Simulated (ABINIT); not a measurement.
GdO:

```
CELL_PARAMETERS angstrom
0.00000 2.70000 2.70000
2.70000 0.00000 2.70000
2.70000 2.70000 0.00000
ATOMIC_POSITIONS crystal
Gd 0.00000 0.00000 0.00000
O 0.75000 0.75000 0.75000
```

Base run:

* Program: ABINIT 10.8.3 (patched build)
* Functional: PBE
* Potentials or basis: JTH PAW PBE v2.0
* Cutoff: 626 eV
* k mesh: 9 × 9 × 9
* Occupations: fermi-dirac, width 0.05 eV
* Spin: collinear spin, ferromagnetic start
* Starting moments: [7.0, 0.0] μB

Its results: band gap on the k mesh none (metal or under the smearing width); pressure -0.9 GPa; net moment -0.04 μB per cell; site moments Gd -0.44; O +0.03 μB.

Task: The run is repeated on the same cell with these changes: functional from PBE to PBEsol. What comes out?

Result: Band gap on the k mesh none (metal or under the smearing width); pressure -4.8 GPa; net moment 0.08 μB per cell; site moments Gd +0.43; O -0.02 μB.

PBEsol binds more tightly than PBE, so the same cell stands under less pressure.

Caveats: spin-orbit coupling is left out, which moves the levels of the heavy elements; the moment fell far below its start of 7 μB, so a state of higher moment may lie lower in energy; without U or exact exchange the f levels are misplaced, which can close gaps and shift moments and volumes; the PAW data sets were made with another functional, which shifts forces and pressure a little (some runs).

Not every run made on this cell is shown here.

Wall times with 2 atoms in the input: PBE single point, 4.3 min on one thread of Arm Neoverse V1; PBEsol band structure, 7.6 min on one thread of Intel Xeon Platinum 8488C (Sapphire Rapids). Launch command: `abinit run.abi > log 2>&1`. The times give a sense of scale, and aren't a controlled comparison. The hosts were shared with other jobs.
